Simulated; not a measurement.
# ThPtSi (ThSiPt-type): Hubbard U from linear response, part 3 of 4

Aim: compute U for the open shells of ThPtSi (ThSiPt-type) from the response of their occupations, under several protocols, and apply it.

DFT with U by linear response, scalar-relativistic, plane waves, PAW.

### Step 4. r²SCAN, one shot, started from U = 0, 2×2×2 q-mesh, all-electron orthogonalised atomic projectors

input.yaml reads:

```yaml
crystal:
  lattice:
    - [-1.9976110143, 2.1014109203, 7.6581806406]
    - [1.9976110143, -2.1014109203, 7.6581806406]
    - [1.9976110143, 2.1014109203, -7.6581806406]
  atoms:
    - { symbol: Pt, position: [0.6937687064, 0.9437687064, 0.75] }
    - { symbol: Pt, position: [0.3062312936, 0.0562312936, 0.25] }
    - { symbol: Si, position: [0.5387849082, 0.7887849082, 0.75] }
    - { symbol: Si, position: [0.4612150918, 0.2112150918, 0.25] }
    - { symbol: Th, position: [0.1218425905, 0.3718425905, 0.75] }
    - { symbol: Th, position: [0.8781574095, 0.6281574095, 0.25] }
basis:
  ecutwfc: 500
  ecutrho_ratio: 4
kpoints:
  mp_grid: { grid: [8, 8, 8] }
hamiltonian:
  xc: r2scan
  hubbard:
    sites: [{ species: Th, l: f, u_eff: linear-response }]
    lr: { qmesh: [2, 2, 2] }
scf:
  occupations: { method: gaussian, width: 0.05 }
output:
  forces: true
  stress: true
  eigenvalues: true
  populations: true
  hubbard: { sites: [{ species: Th, l: f }] }
  dos: { projected: true, de: 0.02 }
  write_density: true
  write_potential: true
  elf: true
  volumetric_format: npy
```

Run with:

```
> dft run input.yaml --threads 8 --pin off --max-ram 12288MiB --backend cpu --events-out ev --progress --plain --runs-dir out
```

The log of the run:

```text
Warning: output.stress: scf.convergence.dr2_threshold = 1e-7 eV (the SCF's general default) is looser than the 6e-10 eV advised for a printed stress (1e-10 eV for each atom of the cell: 6). What an SCF threshold leaves in a stress goes as its square root, and in the free energy as the threshold itself, and one threshold admits the most on a small cell: of the crystals measured, under no hybrid functional and no lock of the moments, on runs that ended without the residual-converged pass, on stresses that held no estimate of that error, the worst erred by over 100 MPa in a component at 1e-7 eV an atom and by under 5 at 1e-10. Set scf.convergence.dr2_threshold to 6e-10 eV or tighter. The threshold is an SCF's pass mark: one that does not reach it within its budget of iterations ends unconverged, or closes short of it on a stop that the run arms, and scf.convergence.dr2_threshold's page says what that costs each kind of run
Warning: RAYON_NUM_THREADS=8 ignored (pool sized by the plan → 8); use --threads N
basis.fft_grid_basis auto: the FFT boxes are laid along the combinations [[1, -1, 0], [0, 1, 0], [0, 1, 1]] of the cell's own vectors, 5.799, 8.189 and 3.995 Å long. The dense box has 45×60×30 points. Along the cell's own vectors, as sized, it would have 60×60×60, 2.67 times as many. Of the 8 symmetry operations that the crystal satisfies within crystal.symmetry.tolerance (time reversal apart; of a slab, those that keep its plane) the dense box along the cell's own vectors carries 8, and the one as laid loses 6 of those. basis.fft_grid_basis: typed keeps the cell's own vectors: state it where this run's energies or levels are differenced outside the engine with another run's, or held beside a run that keeps those vectors. Those combinations have planes normal to reciprocal vector 3, as the cell's own vectors have. Each planar average written beside output.write_density, output.write_potential has a row for each plane of the box: 30. The volumetric files lie along those combinations, not along the cell's own vectors: a cube or XSF file states them, and fields.json those of NumPy files.
Pt: projections on atomic orbitals take those of the free atom [Kr 4d10 4f14] 5s2 5p6 5d9 6s1, of charge +0.00 (hamiltonian.pseudopotentials.projection_atoms); the dataset's partial waves leave at most 9.1e-5 of an orbital's norm unspanned inside its sphere
Si: projections on atomic orbitals take those of the free atom [Ne] 3s2 3p2, of charge +0.00 (hamiltonian.pseudopotentials.projection_atoms); the dataset's partial waves leave at most 6.1e-8 of an orbital's norm unspanned inside its sphere
Th: projections on atomic orbitals take those of the free atom [Xe 4f14 5d10] 5f0 6s2 6p6 6d2 7s2, of charge +0.00 (hamiltonian.pseudopotentials.projection_atoms); the dataset's partial waves leave at most 9.8e-5 of an orbital's norm unspanned inside its sphere
Engine: dft, aarch64-unknown-linux-gnu
Pseudopotentials: kind: paw
Pseudopotential: Pt, paw, valence charge 18, recommended cutoff 500 eV (meta_gga), Pt.paw
Pseudopotential: Si, paw, valence charge 4, recommended cutoff 500 eV (meta_gga), Si.paw
Pseudopotential: Th, paw, valence charge 12, recommended cutoff 500 eV (meta_gga), Th.paw
Functional definition: r2SCAN
  parameter k0 = 0.174
  parameter k1 = 0.065
  parameter a1 = 4.9479
  exchange = r2scan_x(k0 = k0, k1 = k1, a1 = a1)
  correlation = r2scan_c
davidson cushion auto → on  (block headroom 7 < Hubbard manifold empty extent 14; pin scf.eigensolver.cushion to override)
LR-U cycle 1: input U_eff = [0.000, 0.000] eV
Crystal: 6 atoms, lattice volume = 128.590 Å³
Basis set: ecut = 500 eV, 3267 PW (Γ), FFT grids on a1−a2, a2, a2+a3, exchange–correlation on 180×240×120 points (64 copies of the dense FFT grid, shifted against one another)
Bands: 41, of which v1, the nominal top of the filled ones, is band 34 counted from 1 (33 counted from 0)
Symmetry: 8 space group operations
Space group: Imma (ITA 74), of the structure as read, at distance tolerance 5.0e-5 Å
k-points: 95 of 512
Non-local potential: Pt, projectors of the file, l = 0: 3, l = 1: 2, l = 2: 2, l = 3: 1
Non-local potential: Si, projectors of the file, l = 0: 2, l = 1: 2, l = 2: 2
Non-local potential: Th, projectors of the file, l = 0: 3, l = 1: 2, l = 2: 2, l = 3: 3
PAW form: soft (Blöchl's): semilocal exchange-correlation on the pseudo side does not see the compensation charge
PAW frozen core: Pt, regenerated for the run's functional (the file was generated under x = pbe(κ = 0.804, μ = 0.2195149727645171), c = pbe(β = 0.06672455060314922))
PAW frozen core: Si, regenerated for the run's functional (the file was generated under x = pbe(κ = 0.804, μ = 0.2195149727645171), c = pbe(β = 0.06672455060314922))
PAW frozen core: Th, regenerated for the run's functional (the file was generated under x = pbe(κ = 0.804, μ = 0.2195149727645171), c = pbe(β = 0.06672455060314922))
PAW one-centre angular grid: Pt, 590 points (default); XC on 160 Gauss nodes
PAW one-centre angular grid: Si, 302 points (default); XC on 160 Gauss nodes
PAW one-centre angular grid: Th, 974 points (default); XC on 160 Gauss nodes
Initial density: superposition of atomic densities (chi_scale 0.1, normalization cell, long waves of neutral atoms under a Hubbard term (reshape's long-wave potential 0.13 eV rms, cloud 3.42 Å wide))
Initial wavefunctions: pseudopotential atomic-orbital guess
Functional: x = r2scan, c = r2scan; τ floored in thin density (d = 2e-4 eV/Å³)
SCF iter   1: F=—  HF=-52862.264051 eV  |F-HF|=—  |Δ(HF+E_count)|=         —  Δρ=2.12e-1  dr2=2.01e2  dr2_τ=5.53e0  ethr=1.00e-1  ⟨swp⟩=3.7  Hψ=13043  notcnv=0
preconditioner: auto → Kerker (q_TF=auto, 2.453 Å⁻¹)  [metal: Δε(μ)=0.007 eV  Ē_g=8.624 eV  σ=0.050 eV  W_gap=0.08  n_scr=32 (ndim 8)  ℏωp=22.7 eV  f_vac=0.000  D(μ)=5.52/eV (n_scr^D=50)]
SCF iter   2: F=—  HF=-52848.030040 eV  |F-HF|=—  |Δ(HF+E_count)|=    1.42e1  Δρ=7.04e-2  dr2=1.11e1  dr2_τ=8.18e0  ethr=1.00e-1  ⟨swp⟩=4.6  Hψ=11681  notcnv=0
SCF iter   3: F=—  HF=-52847.629718 eV  |F-HF|=—  |Δ(HF+E_count)|=   4.00e-1  Δρ=3.27e-2  dr2=3.91e0  dr2_τ=7.70e-2  ethr=1.64e-2  ⟨swp⟩=3.1  Hψ=9033  notcnv=0
SCF iter   4: F=—  HF=-52847.614423 eV  |F-HF|=—  |Δ(HF+E_count)|=   1.53e-2  Δρ=3.07e-2  dr2=3.20e0  dr2_τ=2.39e-1  ethr=5.75e-3  ⟨swp⟩=5.6  Hψ=12835  notcnv=0
SCF iter   5: F=—  HF=-52847.276137 eV  |F-HF|=—  |Δ(HF+E_count)|=   3.38e-1  Δρ=1.07e-2  dr2=5.58e-1  dr2_τ=1.06e-2  ethr=4.70e-3  ⟨swp⟩=2.1  Hψ=8651  notcnv=0  defer=1
iter 6 solved again at ethr=3.32e-5 eV; its pass at ethr=8.21e-4 eV (dr2=2.26e-2 eV) is discarded
SCF iter   6: F=—  HF=-52847.250971 eV  |F-HF|=—  |Δ(HF+E_count)|=   2.52e-2  Δρ=2.65e-3  dr2=1.89e-2  dr2_τ=3.42e-4  ethr=3.32e-5  ⟨swp⟩=4.1  Hψ=20722  notcnv=0  defer=7
eigensolver tolerance schedule: the retry pair's looser diagonalisation over-reported the residual by 0.19 of it (diagonalisation noise at 0.20 of the residual, at the tolerance the schedule requests for it); recorded, not acted on — ethr = c·dr2/N_el stays at c = 1.0e-1
SCF iter   7: F=—  HF=-52847.249996 eV  |F-HF|=—  |Δ(HF+E_count)|=   9.75e-4  Δρ=3.92e-4  dr2=8.59e-4  dr2_τ=6.55e-5  ethr=2.79e-5  ⟨swp⟩=4.9  Hψ=10018  notcnv=0  defer=7
SCF iter   8: F=—  HF=-52847.250328 eV  |F-HF|=—  |Δ(HF+E_count)|=   3.32e-4  Δρ=1.80e-4  dr2=3.71e-5  dr2_τ=3.23e-6  ethr=1.26e-6  ⟨swp⟩=4.6  Hψ=12019  notcnv=0
SCF iter   9: F=—  HF=-52847.250350 eV  |F-HF|=—  |Δ(HF+E_count)|=   2.21e-5  Δρ=5.33e-5  dr2=7.50e-6  dr2_τ=7.23e-7  ethr=5.45e-8  ⟨swp⟩=4.1  Hψ=11047  notcnv=0
[... 7 lines left out ...]
SCF 1 converged in 16 iterations: F = -52847.250352 eV  dr2 = 6.87e-13
LR-U reference ψ shed before the perturbed-orbit SCFs — 0.19 GiB of wavefunction and exchange-operator storage released
NSCF: frozen V_eff on 95 k-points
NSCF: frozen V_eff on 300 k-points
DFPT response loops at q = (0, 0, -0.5) (fractional): preconditioner auto → Kerker (q_TF=auto, 2.453 Å⁻¹) (partly filled bands, converged f_vac=0.000); β = 1.00, the filter's whole step (`scf.mixing.beta` (0.50) is not read by the response loops under this deck's `scf.mixing.preconditioner`; to damp them name `kerker` or `kerker_dos`, under which they read `scf.mixing.beta`, and type it under 1.00, their step now; both keys bind the ground state too); Broyden in place of MSR1
NSCF: frozen V_eff on 300 k-points
DFPT response loops at q = (0, -0.5, 0) (fractional): mixed as the last ones told, above
NSCF: frozen V_eff on 300 k-points
DFPT response loops at q = (0, -0.5, -0.5) (fractional): mixed as the last ones told, above
NSCF: frozen V_eff on 95 k-points
DFPT response loops at q = (0, 0, 0) (fractional): mixed as the last ones told, above
NSCF: frozen V_eff on 190 k-points
DFPT response loops at q = (-0.5, -0.5, -0.5) (fractional): mixed as the last ones told, above
LR-U cycle 1: largest |computed − input| of the U and V asked for = 2.1467 eV
LR-U result after 1 cycle(s), on the 2×2×2 q mesh at shift [0, 0, 0]:
  orbit [4, 5]: n₀ = 0.5749, χ₀ = -0.2680 eV⁻¹, χ = -0.1701 eV⁻¹, U = 2.147 eV (written back: yes)
  q = [0.0000, 0.0000, 0.0000], weight 0.1250: sites [4] shifted on 95 pairs of k-points with 41 bands, 5 passes, the loops' stops and last bands leave some 1.1e-4 eV⁻¹ in χ
  q = [0.0000, 0.0000, -0.5000], weight 0.2500: sites [4] shifted on 150 pairs of k-points with 41 bands, 4 passes, the loops' stops and last bands leave some 1.0e-4 eV⁻¹ in χ
  q = [0.0000, -0.5000, 0.0000], weight 0.2500: sites [4] shifted on 150 pairs of k-points with 41 bands, 4 passes, the loops' stops and last bands leave some 1.4e-4 eV⁻¹ in χ
  q = [0.0000, -0.5000, -0.5000], weight 0.2500: sites [4] shifted on 150 pairs of k-points with 41 bands, 4 passes, the loops' stops and last bands leave some 1.3e-4 eV⁻¹ in χ
  q = [-0.5000, -0.5000, -0.5000], weight 0.1250: sites [4] shifted on 95 pairs of k-points with 41 bands, 6 passes, the loops' stops and last bands leave some 9.4e-5 eV⁻¹ in χ
SCF iter   1: F=—  HF=-52860.026703 eV  |F-HF|=—  |Δ(HF+E_count)|=         —  Δρ=1.93e-1  dr2=1.66e2  dr2_τ=4.51e0  ethr=3.10e-3  ⟨swp⟩=7.2  Hψ=17489  notcnv=0
preconditioner: auto → Kerker (q_TF=auto, 2.453 Å⁻¹)  [metal: Δε(μ)=0.010 eV  Ē_g=9.102 eV  σ=0.050 eV  W_gap=0.11  n_scr=32 (ndim 8)  ℏωp=22.7 eV  f_vac=0.000  D(μ)=5.21/eV (n_scr^D=42)]
SCF iter   2: F=—  HF=-52846.621185 eV  |F-HF|=—  |Δ(HF+E_count)|=    1.34e1  Δρ=5.85e-2  dr2=8.05e0  dr2_τ=6.33e0  ethr=3.10e-3  ⟨swp⟩=6.0  Hψ=12668  notcnv=0  defer=187
SCF iter   3: F=—  HF=-52846.523180 eV  |F-HF|=—  |Δ(HF+E_count)|=   9.80e-2  Δρ=2.45e-2  dr2=2.93e0  dr2_τ=3.63e-2  ethr=3.10e-3  ⟨swp⟩=3.8  Hψ=7046  notcnv=0  defer=194
SCF iter   4: F=—  HF=-52846.294305 eV  |F-HF|=—  |Δ(HF+E_count)|=   2.29e-1  Δρ=1.24e-2  dr2=8.28e-1  dr2_τ=3.44e-2  ethr=3.10e-3  ⟨swp⟩=4.2  Hψ=7249  notcnv=0  defer=201
SCF iter   5: F=—  HF=-52846.224291 eV  |F-HF|=—  |Δ(HF+E_count)|=   7.00e-2  Δρ=3.75e-3  dr2=8.32e-2  dr2_τ=2.16e-3  ethr=1.22e-3  ⟨swp⟩=2.7  Hψ=5060  notcnv=0  defer=196
SCF iter   6: F=—  HF=-52846.217483 eV  |F-HF|=—  |Δ(HF+E_count)|=   6.81e-3  Δρ=6.81e-4  dr2=1.50e-3  dr2_τ=5.56e-5  ethr=1.22e-4  ⟨swp⟩=3.4  Hψ=5726  notcnv=0  defer=197
SCF iter   7: F=—  HF=-52846.218048 eV  |F-HF|=—  |Δ(HF+E_count)|=   5.64e-4  Δρ=2.31e-4  dr2=1.58e-4  dr2_τ=4.46e-6  ethr=2.20e-6  ⟨swp⟩=2.0  Hψ=5910  notcnv=0  defer=196
SCF iter   8: F=—  HF=-52846.218100 eV  |F-HF|=—  |Δ(HF+E_count)|=   5.19e-5  Δρ=6.17e-5  dr2=6.54e-6  dr2_τ=3.74e-7  ethr=2.33e-7  ⟨swp⟩=2.0  Hψ=5872  notcnv=0  defer=196
SCF iter   9: F=—  HF=-52846.218004 eV  |F-HF|=—  |Δ(HF+E_count)|=   9.56e-5  Δρ=1.73e-5  dr2=7.91e-7  dr2_τ=2.15e-8  ethr=9.61e-9  ⟨swp⟩=2.0  Hψ=6154  notcnv=0  defer=196
SCF iter  10: F=-52846.218004 eV  HF=-52846.218004 eV  |F-HF|=1.45e-8  |Δ(HF+E_count)|=   3.67e-7  Δρ=4.39e-6  dr2=3.44e-8  dr2_τ=1.60e-9  ethr=1.47e-10  ⟨swp⟩=26.4  Hψ=39956  notcnv=0
SCF 2 converged in 10 iterations: F = -52846.218004 eV  dr2 = 3.44e-8
SCF converged after 10 iterations
Free energy (F): -52846.218004 eV
Harris-Foulkes:  -52846.218004 eV  (|F-HF|=1.45e-8)
Internal energy: -52846.214920 eV  (E = F + TS)
E sigma→0 (E₀):  -52846.216462 eV
Entropy (-TS):   -0.003084 eV (-0.514 meV/atom)
Fermi energy:    15.796233 eV
--- Per-component energies (eV) ---
  E_band       = -518.757754
  E_kinetic    = 1811.812157
  E_local      = -6434.025556  (includes V_loc(G=0)·N_el)
  E_nonlocal   = 757.423154
  E_hartree    = 2567.957513
  E_xc         = -1354.673504
  E_vxc        = -1174.618330  (∫ρ·V_xc dr)
  E_hubbard    = 0.895456  (on-site DFT+U / exact-exchange correction)
  E_vhub       = 0.864440  (the Hubbard potential's part of the band-sum identity)
  E_paw        = -44146.116310  (= ΣΔE_a)
  E_vpaw       = -684.117638  (= ΣTr[D̂ρ^β])
  E_aug_tail   = 0.000303  (compensation charges beyond the density's cutoff)
  E_vtau       = 67.992176  (kinetic-family band-sum trace: ∫τ·v_τ [+ j·A + Jᵃ·Aᵃ] dr)
  E_ewald      = -6049.167877
  E_core_change = -0.320256  (= ΣΔE_core)
  E_smearing   = -0.003084  (= −TS)
  E_closure    = 0.000000  (closes the sum)
  Σ components = -52846.218004   (vs F -52846.218004, Δ=0.00e0)
--- Forces (eV/Å), atoms counted from 1 ---
  atom   1  Pt    -0.00000000     0.00000000     0.01020507
  atom   2  Pt     0.00000000    -0.00000000    -0.01020507
  atom   3  Si    -0.00000000    -0.00000000     0.07250230
  atom   4  Si     0.00000000     0.00000000    -0.07250230
  atom   5  Th    -0.00000000    -0.00000000     0.02099751
  atom   6  Th     0.00000000     0.00000000    -0.02099751
  max |Σ_I F_I| component: 6.51e-18 eV/Å
--- Stress (GPa, compression-positive) ---
        0.900058       0.000000      -0.000000
        0.000000       1.190681      -0.000000
       -0.000000      -0.000000      -1.254298
  P = ⅓ Tr σ = 0.2788 GPa (2.788 kbar)
--- Band table (eV; the first three rows and the last of 95) ---
  k-point 0: bands = ["-84.9204", "-84.9032", "-38.6717", "-38.5925", "-38.5584", "-38.5244", "-38.4922", "-38.4066", "-25.4167", "-25.4009", "-3.2496", "-2.8578", "-2.8276", "-2.7709", "-2.6765", "-2.6233", "4.2419", "8.0241", "9.3863", "10.6086", "10.7926", "10.8304", "11.2598", "11.4602", "11.6015", "11.8179", "12.1407", "12.5121", "12.5674", "13.0454", "13.6685", "14.4449", "15.0282", "15.4601", "16.6830", "17.4285", "17.4349", "17.5197", "18.0053", "18.5529", "18.5640"]
  k-point 1: bands = ["-84.9198", "-84.9038", "-38.6717", "-38.6103", "-38.5380", "-38.5237", "-38.4938", "-38.4094", "-25.4106", "-25.3963", "-3.2020", "-2.9324", "-2.8922", "-2.7926", "-2.7331", "-2.7215", "4.5439", "8.2148", "9.5112", "10.4297", "10.9301", "10.9609", "11.0743", "11.3508", "11.4744", "11.9008", "12.1051", "12.1613", "12.8694", "12.8778", "13.7237", "15.1536", "15.3960", "15.5758", "15.7436", "16.8123", "17.4133", "17.6799", "18.0990", "18.1695", "18.3698"]
  k-point 2: bands = ["-84.9178", "-84.9055", "-38.6714", "-38.6337", "-38.5214", "-38.5070", "-38.4984", "-38.4179", "-25.3968", "-25.3863", "-3.1201", "-3.0622", "-3.0207", "-2.9575", "-2.8995", "-2.7494", "5.1675", "8.0542", "9.7753", "10.2430", "10.6712", "11.0851", "11.2950", "11.3580", "11.7793", "12.0594", "12.2365", "12.2876", "12.6263", "12.9033", "13.7206", "14.3291", "14.8849", "16.0866", "16.4430", "16.7328", "17.1842", "17.3911", "18.0030", "18.1886", "18.5184"]
  k-point 94: bands = ["-84.9204", "-84.9033", "-38.6717", "-38.5925", "-38.5584", "-38.5243", "-38.4922", "-38.4066", "-25.4112", "-25.4063", "-3.1105", "-2.9318", "-2.8788", "-2.8061", "-2.6766", "-2.6228", "4.4582", "7.2494", "10.2751", "10.6685", "10.7147", "10.9526", "11.1692", "11.2659", "11.4849", "11.7734", "12.4939", "12.5547", "12.9679", "13.0439", "13.0874", "14.0758", "14.9101", "15.5703", "17.0786", "17.1990", "17.6871", "17.9691", "17.9777", "18.0523", "18.4130"]
Occupation matrices written to <dir>
--- Löwdin populations: 6 sites ---
  site symbol       q [e]
     0     Pt     17.8542
     1     Pt     17.8542
     2     Si      4.0868
     3     Si      4.0868
     4     Th     11.8425
     5     Th     11.8425
  spilling = 0.006365 (of n_electrons = 68.000000)
--- Occupation matrices: 2 shells (run DFT+U table (all-electron-ortho-atomic); ε = 1.23e-3) ---
  Th4 f_5F: site group C2v (mm2)
  Th4 f_5F -      Tr n = 0.2158  λ = 0.018 0.022 0.024 0.032 0.036 0.039 0.045  [xz2 0.64 B1(1.00) | yz2 0.71 B2(1.00) | z3 0.94 A1(1.00) | x(x2-3y2) 0.64 B1(1.00) | z(x2-y2) 0.94 A1(1.00) | xyz 1.00 A2(1.00) | y(3x2-y2) 0.71 B2(1.00)]
  Th5 f_5F: site group C2v (mm2)
  Th5 f_5F -      Tr n = 0.2158  λ = 0.018 0.022 0.024 0.032 0.036 0.039 0.045  [xz2 0.64 B1(1.00) | yz2 0.71 B2(1.00) | z3 0.94 A1(1.00) | x(x2-3y2) 0.64 B1(1.00) | z(x2-y2) 0.94 A1(1.00) | xyz 1.00 A2(1.00) | y(3x2-y2) 0.71 B2(1.00)]
  Tr n, λ and their labels are of the run-group-symmetrised matrices; stabiliser: 16 of 16 elements of G0×{1,Θ} (closed), max defect 1.9e-16 at τ = 2.6e-4
```

Run time: 5.4 min. Hardware: 8 threads of Arm Neoverse V1, shared host; peak memory 3.9 GiB.

Result: volume 21.432 Å³/atom, pressure 0.28 GPa, a metal on this mesh.

U = χ0⁻¹ − χ⁻¹ is taken from the full response matrices; their on-site elements and the result:

| shell on atoms | occupation in the state that responds | χ0 (1/eV) | χ (1/eV) | U (eV) |
| --- | --- | --- | --- | --- |
| Th 5, 6 | 0.57 | -0.268 | -0.17 | 2.15 |

Counts of states by energy window, in eV from the Fermi level:

| from | to | total | Pt 5d | Th 6d | Si 3p | Th 5f |
| --- | --- | --- | --- | --- | --- | --- |
| -7 | -6 | 0.98 | 0.18 | 0.16 | 0.23 | 0.01 |
| -6 | -5 | 4.42 | 2.27 | 0.51 | 0.93 | 0.04 |
| -5 | -4 | 7.63 | 5.42 | 0.77 | 0.67 | 0.10 |
| -4 | -3 | 7.24 | 4.54 | 0.92 | 1.04 | 0.12 |
| -3 | -2 | 5.59 | 3.60 | 0.63 | 0.80 | 0.15 |
| -2 | -1 | 2.68 | 0.81 | 0.76 | 0.54 | 0.12 |
| -1 | 0 | 3.36 | 0.67 | 1.28 | 0.56 | 0.27 |
| 0 | 1 | 3.77 | 0.40 | 1.90 | 0.41 | 0.46 |
| 1 | 2 | 3.29 | 0.27 | 1.14 | 0.29 | 1.14 |

The projection uses the shells of the potentials' files: it has no valence p orbitals on Pt, so such weight is missing from the shares.

(Part 3 of 4 ends here.)
